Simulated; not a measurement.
# CHClGa+ (quintet): one geometry, many settings

What do other methods and options give for CHClGa+ (quintet) at this geometry, and how long do they take?

Program: an electronic-structure code, Gaussian basis. Level of theory: the settings change from run to run. These are calculated values, not measurements.

23 further runs of the same task are left out: 13 that didn't finish, 10 set aside as unsound or not needed.

## Step 1: The geometry

The geometry is a PBE0/def2-TZVP stationary point (not a proven minimum) of the parent state, kept for this charge and spin. No spin-orbit coupling is included. The filled d shell of Ga may be among the frozen orbitals whatever the setting's name suggests; the logs give the count.

4 atoms, charge 1, spin multiplicity 5.

Atoms are counted from 1 here; the program's logs count them from 0.

Bond lengths: C1–Ga2 1.937 Å, C1–H4 1.088 Å, Ga2–Cl3 2.176 Å. Angles: Ga2–C1–H4 151.5°, C1–Ga2–Cl3 118.1°.

Coordinates:

```xyz
4
CHClGa
C     0.00000   -0.93280    1.88685
Ga    0.00000    0.37106    0.45419
Cl    0.00000   -0.35799   -1.59625
H     0.00000   -1.96028    2.24375
```

## Step 2: MRCISD+Q(relaxed)(8,6)/STO-3G

The input, in.yaml:

```yaml
crystal:
  periodic: [false, false, false]
  atoms:
    - {symbol: C, position_ang: [0.000000, -0.932795, 1.886850]}
    - {symbol: Ga, position_ang: [0.000000, 0.371055, 0.454194]}
    - {symbol: Cl, position_ang: [0.000000, -0.357987, -1.596247]}
    - {symbol: H, position_ang: [0.000000, -1.960282, 2.243752]}
basis:
  gaussian: {orbitals: STO-3G, fitting: {mean_field: def2-universal-jkfit}}
total_charge: 1
magnetization: {spin_polarized: false, initial_magnetization: 4}
correlation: {method: fic_mrcisd_q_relaxed, electrons: outside_noble_gas, active_space: {window: {electrons: 8, orbitals: 6}}}
```

The run is started by

```console
dft run in.yaml --threads 1 --pin off --events-out ev --progress --plain --max-ram 2393MiB
```

Output, shortened:

```text
Functional definition: HF
  name "HF"
  cite "Fock, Z. Phys. 61, 126 (1930) doi:10.1007/BF01340294"
  parent pbe
[...]
487 factors; integrals over basis functions are off by at most 1.6e-2 eV
[...]
mean field -65123.25399759 eV, -2393.2354422845 hartree, gradient 2.8e-6 eV, S^2 6.000000; 11 other end points of the search recorded, 0 dependent functions left out
reference -65123.25399759 eV, -2393.2354422845 hartree; 29, 25 occupied and 4, 8 virtual orbitals, 487 factors
state -65123.26012388 eV, -2393.2356674215 hartree
contracted CI cycle   1: correlation 0.00000000 eV, 0.0000000000 hartree, residual 8.92e0 eV
contracted CI cycle   2: correlation -2.11433105 eV, -0.0777002330 hartree, residual 2.16e0 eV
contracted CI cycle   3: correlation -2.29222896 eV, -0.0842378607 hartree, residual 8.53e-1 eV
contracted CI cycle   4: correlation -2.31893705 eV, -0.0852193649 hartree, residual 3.86e-1 eV
contracted CI cycle   5: correlation -2.32471524 eV, -0.0854317094 hartree, residual 1.88e-1 eV
contracted CI cycle   6: correlation -2.32593422 eV, -0.0854765060 hartree, residual 7.96e-2 eV
contracted CI cycle   7: correlation -2.32613261 eV, -0.0854837966 hartree, residual 3.16e-2 eV
contracted CI cycle   8: correlation -2.32616509 eV, -0.0854849904 hartree, residual 1.32e-2 eV
contracted CI cycle   9: correlation -2.32617102 eV, -0.0854852082 hartree, residual 5.74e-3 eV
contracted CI cycle  10: correlation -2.32617214 eV, -0.0854852495 hartree, residual 2.37e-3 eV
contracted CI cycle  11: correlation -2.32617234 eV, -0.0854852569 hartree, residual 9.36e-4 eV
state -65123.26012388 eV, -2393.2356674215 hartree; corrected -65125.79899748 eV, -2393.3289693055 hartree
Total energy: -65125.79899748 eV, -2393.3289693055 hartree
```

Wall time 5.5 s (1 thread of Arm Neoverse V2, shared host).

From the report: 8 determinants; active occupations 2.00, 2.00, 1.00, 1.00, 1.00, 1.00.

## Step 3: HF/cc-pVDZ

The input, in.yaml:

```yaml
crystal:
  periodic: [false, false, false]
  atoms:
    - {symbol: C, position_ang: [0.000000, -0.932795, 1.886850]}
    - {symbol: Ga, position_ang: [0.000000, 0.371055, 0.454194]}
    - {symbol: Cl, position_ang: [0.000000, -0.357987, -1.596247]}
    - {symbol: H, position_ang: [0.000000, -1.960282, 2.243752]}
basis:
  gaussian: {orbitals: cc-pVDZ, point_charges: [{charge: -1.00, position_ang: [3.891, -0.235, -0.701]}]}
total_charge: 1
magnetization: {spin_polarized: true, initial_magnetization: 4}
hamiltonian: {xc: hf}
scf: {lower_state_search: off}
output: {orbitals: {seedname: orbitals}}
```

Same command.

Output:

```text
Functional definition: HF
  name "HF"
  cite "Fock, Z. Phys. 61, 126 (1930) doi:10.1007/BF01340294"
  parent pbe
  exchange = exact_x
  correlation = 0
these checks for a lower state are left out or cut short: stability, starts, cluster_reference, orbital_swaps, neighbouring_geometries, increment
695 factors; integrals over basis functions are off by at most 6.3e-4 eV
mean field evaluation 1: about -65873.2475 eV, gradient 1.5e1 eV
mean field evaluation 2: about -65873.2990 eV, gradient 1.5e1 eV
mean field evaluation 4: about -65875.4459 eV, gradient 2.3e0 eV
mean field evaluation 8: about -65875.5596 eV, gradient 2.7e-1 eV
mean field evaluation 16: about -65875.5650 eV, gradient 6.1e-3 eV
mean field -65875.56504815 eV, -2420.8823634576 hartree, gradient 4.4e-6 eV, S^2 6.033894; 0 other end points of the search recorded, 0 dependent functions left out
reference -65875.56504815 eV, -2420.8823634576 hartree; 29, 25 occupied and 35, 39 virtual orbitals, 695 factors
Total energy: -65875.56504815 eV, -2420.8823634576 hartree
Checks for a lower state left out: stability, starts, cluster_reference, orbital_swaps, neighbouring_geometries, increment
```

Wall time 1.1 s (1 thread of Arm Neoverse V2, shared host).

From the report: ⟨S²⟩ of the determinant 6.034 (pure quintet: 6.00).

## Step 4: HF/cc-pVDZ

in.yaml, as its differences from that of step 3:

```diff
@@ -8,3 +8,3 @@
 basis:
-  gaussian: {orbitals: cc-pVDZ, point_charges: [{charge: -1.00, position_ang: [3.891, -0.235, -0.701]}]}
+  gaussian: {orbitals: cc-pVDZ}
 total_charge: 1
@@ -12,3 +12,2 @@
 hamiltonian: {xc: hf}
-scf: {lower_state_search: off}
-output: {orbitals: {seedname: orbitals}}
+output: {forces: true, orbitals: {seedname: orbitals}}
```

Launched as before.

Output, shortened:

```text
Functional definition: HF
  name "HF"
  cite "Fock, Z. Phys. 61, 126 (1930) doi:10.1007/BF01340294"
  parent pbe
[...]
695 factors; integrals over basis functions are off by at most 6.3e-4 eV
[...]
mean field -65871.90507771 eV, -2420.7478620249 hartree, gradient 4.8e-6 eV, S^2 6.034046; 5 other end points of the search recorded, 0 dependent functions left out
[...]
reference -65871.90507771 eV, -2420.7478620249 hartree; 29, 25 occupied and 35, 39 virtual orbitals, 695 factors
Total energy: -65871.90507771 eV, -2420.7478620249 hartree
Atom 0 at     0.000000    -0.932795     1.886850 Å, force     0.000000    -0.093410    -0.543574 eV/Å
Atom 1 at     0.000000     0.371055     0.454194 Å, force    -0.000000     1.415555     4.004966 eV/Å
Atom 2 at     0.000000    -0.357987    -1.596247 Å, force     0.000000    -1.480290    -3.491229 eV/Å
Atom 3 at     0.000000    -1.960282     2.243752 Å, force    -0.000000     0.158145     0.029837 eV/Å
Dipole moment:     0.000000    -0.086505    -0.368934 e Å
```

Run time: 4.9 s. Hardware: 1 thread of Arm Neoverse V2, shared host.

From the report: ⟨S²⟩ of the determinant 6.034 (pure quintet: 6.00).

## Step 5: CASSCF(10,7)/STO-3G

in.yaml, as its differences from that of step 4:

```diff
@@ -8,6 +8,6 @@
 basis:
-  gaussian: {orbitals: cc-pVDZ}
+  gaussian: {orbitals: STO-3G}
 total_charge: 1
-magnetization: {spin_polarized: true, initial_magnetization: 4}
-hamiltonian: {xc: hf}
-output: {forces: true, orbitals: {seedname: orbitals}}
+magnetization: {spin_polarized: false, initial_magnetization: 4}
+correlation: {active_space: {window: {electrons: 10, orbitals: 7}}}
+output: {forces: true}
```

The command is unchanged.

Output, shortened:

```text
Functional definition: HF
  name "HF"
  cite "Fock, Z. Phys. 61, 126 (1930) doi:10.1007/BF01340294"
  parent pbe
[...]
350 factors; integrals over basis functions are off by at most 6.0e-5 eV
[...]
mean field -65123.23855022 eV, -2393.2348746040 hartree, gradient 1.7e-6 eV, S^2 6.000000; 9 other end points of the search recorded, 0 dependent functions left out
reference -65123.23855022 eV, -2393.2348746040 hartree; 29, 25 occupied and 4, 8 virtual orbitals, 350 factors
state -65123.25076011 eV, -2393.2353233092 hartree
[...]
Total energy: -65123.25076011 eV, -2393.2353233092 hartree
Atom 0 at     0.000000    -0.932795     1.886850 Å, force    -0.000000     1.619971    -0.256588 eV/Å
Atom 1 at     0.000000     0.371055     0.454194 Å, force     0.000000    -1.380583     0.221226 eV/Å
Atom 2 at     0.000000    -0.357987    -1.596247 Å, force    -0.000000     0.187585     0.574197 eV/Å
Atom 3 at     0.000000    -1.960282     2.243752 Å, force     0.000000    -0.426973    -0.538835 eV/Å
Dipole moment:    -0.000000     0.089179     0.891588 e Å
```

It took 2.7 s on 1 thread of Arm Neoverse V2, shared host.

From the report: 35 determinants; active occupations 2.00, 2.00, 2.00, 1.00, 1.00, 1.00, 1.00.

## Step 6: HF/cc-pVDZ

in.yaml, as its differences from that of step 5:

```diff
@@ -8,6 +8,7 @@
 basis:
-  gaussian: {orbitals: STO-3G}
+  gaussian: {orbitals: cc-pVDZ}
 total_charge: 1
 magnetization: {spin_polarized: false, initial_magnetization: 4}
-correlation: {active_space: {window: {electrons: 10, orbitals: 7}}}
-output: {forces: true}
+hamiltonian: {xc: hf}
+scf: {lower_state_search: off}
+output: {forces: true, orbitals: {seedname: orbitals}}
```

Launched as before.

Output, shortened:

```text
Functional definition: HF
  name "HF"
  cite "Fock, Z. Phys. 61, 126 (1930) doi:10.1007/BF01340294"
  parent pbe
[...]
695 factors; integrals over basis functions are off by at most 6.3e-4 eV
[...]
mean field -65871.56027798 eV, -2420.7351908684 hartree, gradient 2.5e-6 eV, S^2 6.000000; 0 other end points of the search recorded, 0 dependent functions left out
[...]
reference -65871.56027798 eV, -2420.7351908684 hartree; 29, 25 occupied and 35, 39 virtual orbitals, 695 factors
Total energy: -65871.56027798 eV, -2420.7351908684 hartree
Atom 0 at     0.000000    -0.932795     1.886850 Å, force     0.000000     0.166449    -0.610288 eV/Å
Atom 1 at     0.000000     0.371055     0.454194 Å, force    -0.000000     1.148990     4.103326 eV/Å
Atom 2 at     0.000000    -0.357987    -1.596247 Å, force     0.000000    -1.444838    -3.436687 eV/Å
Atom 3 at     0.000000    -1.960282     2.243752 Å, force    -0.000000     0.129399    -0.056352 eV/Å
Dipole moment:     0.000000    -0.084685    -0.367481 e Å
Checks for a lower state left out: stability, starts, cluster_reference, orbital_swaps, neighbouring_geometries, increment
```

Wall time 1.2 s (1 thread of Arm Neoverse V2, shared host).

## Step 7: BCCD(T) on UHF/cc-pVDZ

in.yaml, as its differences from that of step 6:

```diff
@@ -10,5 +10,3 @@
 total_charge: 1
-magnetization: {spin_polarized: false, initial_magnetization: 4}
-hamiltonian: {xc: hf}
-scf: {lower_state_search: off}
-output: {forces: true, orbitals: {seedname: orbitals}}
+magnetization: {spin_polarized: true, initial_magnetization: 4}
+correlation: {method: bccd_t, electrons: outside_noble_gas}
```

Same command.

Output, shortened:

```text
Functional definition: HF
  name "HF"
  cite "Fock, Z. Phys. 61, 126 (1930) doi:10.1007/BF01340294"
  parent pbe
[...]
695 factors; integrals over basis functions are off by at most 6.3e-4 eV
[...]
mean field -65871.90507771 eV, -2420.7478620249 hartree, gradient 4.8e-6 eV, S^2 6.034046; 11 other end points of the search recorded, 0 dependent functions left out
determinant -65871.90507771 eV, -2420.7478620249 hartree, with singles and doubles -65879.02678623 eV, -2421.0095799859 hartree
determinant -65871.78130487 eV, -2420.7433134569 hartree, with singles and doubles -65878.91817746 eV, -2421.0055886870 hartree
determinant -65870.66882967 eV, -2420.7024307475 hartree, with singles and doubles -65878.05724525 eV, -2420.9739500119 hartree
determinant -65871.90507771 eV, -2420.7478620249 hartree, with singles and doubles -65879.02945152 eV, -2421.0096779333 hartree
determinant -65871.78130487 eV, -2420.7433134569 hartree, with singles and doubles -65878.91834915 eV, -2421.0055949966 hartree
20 core orbitals not correlated: weight in the atoms' cores, before any rotation towards them, 0.748 or more for the frozen orbitals, at most 0.253 for the correlated occupied ones
reference -65871.90507771 eV, -2420.7478620249 hartree; 9, 5 occupied and 35, 39 virtual orbitals, 695 factors
second order -6.04010893 eV of doubles, -0.00000000 eV of singles
cycle   1  -7.11535345 eV  change    9.0e-3 eV  update   6.6e-3
[...]
cycle  11  -7.11398631 eV  change   -1.2e-6 eV  update   1.1e-5
perturbative correction -0.17059732 eV, -0.0062693359 hartree
Total energy: -65879.18966134 eV, -2421.0155655357 hartree
```

Run time: 18 s. Hardware: 1 thread of Arm Neoverse V2, shared host.

From the report: ⟨S²⟩ of the determinant 6.034 (pure quintet: 6.00); correlation -7.2846 eV; largest double amplitude 0.04.

## Step 8: CCSD on UHF/6-31G

in.yaml, as its differences from that of step 7:

```diff
@@ -8,5 +8,5 @@
 basis:
-  gaussian: {orbitals: cc-pVDZ}
+  gaussian: {orbitals: 6-31G}
 total_charge: 1
 magnetization: {spin_polarized: true, initial_magnetization: 4}
-correlation: {method: bccd_t, electrons: outside_noble_gas}
+correlation: {method: ccsd, electrons: valence}
```

Same command.

Output, shortened:

```text
Functional definition: HF
  name "HF"
  cite "Fock, Z. Phys. 61, 126 (1930) doi:10.1007/BF01340294"
  parent pbe
[...]
553 factors; integrals over basis functions are off by at most 2.7e-4 eV
[...]
mean field -65862.44485464 eV, -2420.4002052393 hartree, gradient 7.7e-6 eV, S^2 6.030758; 12 other end points of the search recorded, 0 dependent functions left out
determinant -65862.44485464 eV, -2420.4002052393 hartree, with singles and doubles -65869.79253493 eV, -2420.6702275098 hartree
determinant -65862.32642887 eV, -2420.3958531728 hartree, with singles and doubles -65869.67136361 eV, -2420.6657745459 hartree
determinant -65861.36732720 eV, -2420.3606068363 hartree, with singles and doubles -65868.96811710 eV, -2420.6399307134 hartree
determinant -65862.44485464 eV, -2420.4002052393 hartree, with singles and doubles -65869.79570701 eV, -2420.6703440813 hartree
determinant -65862.32642887 eV, -2420.3958531728 hartree, with singles and doubles -65869.67104973 eV, -2420.6657630108 hartree
15 core orbitals not correlated: weight in the atoms' cores, before any rotation towards them, 1.000 or more for the frozen orbitals, at most 0.000 for the correlated occupied ones
reference -65862.44485464 eV, -2420.4002052393 hartree; 14, 10 occupied and 24, 28 virtual orbitals, 553 factors
second order -7.13419871 eV of doubles, -0.00000000 eV of singles
cycle   1  -7.35085239 eV  change   -1.7e-8 eV  update   1.9e-6
Total energy: -65869.79570702 eV, -2420.6703440820 hartree
```

It took 10 s on 1 thread of Arm Neoverse V2, shared host.

From the report: ⟨S²⟩ of the determinant 6.031 (pure quintet: 6.00); correlation -7.3509 eV; T1 0.019; largest double amplitude 0.04.

(Continued in part 2 of 2.)
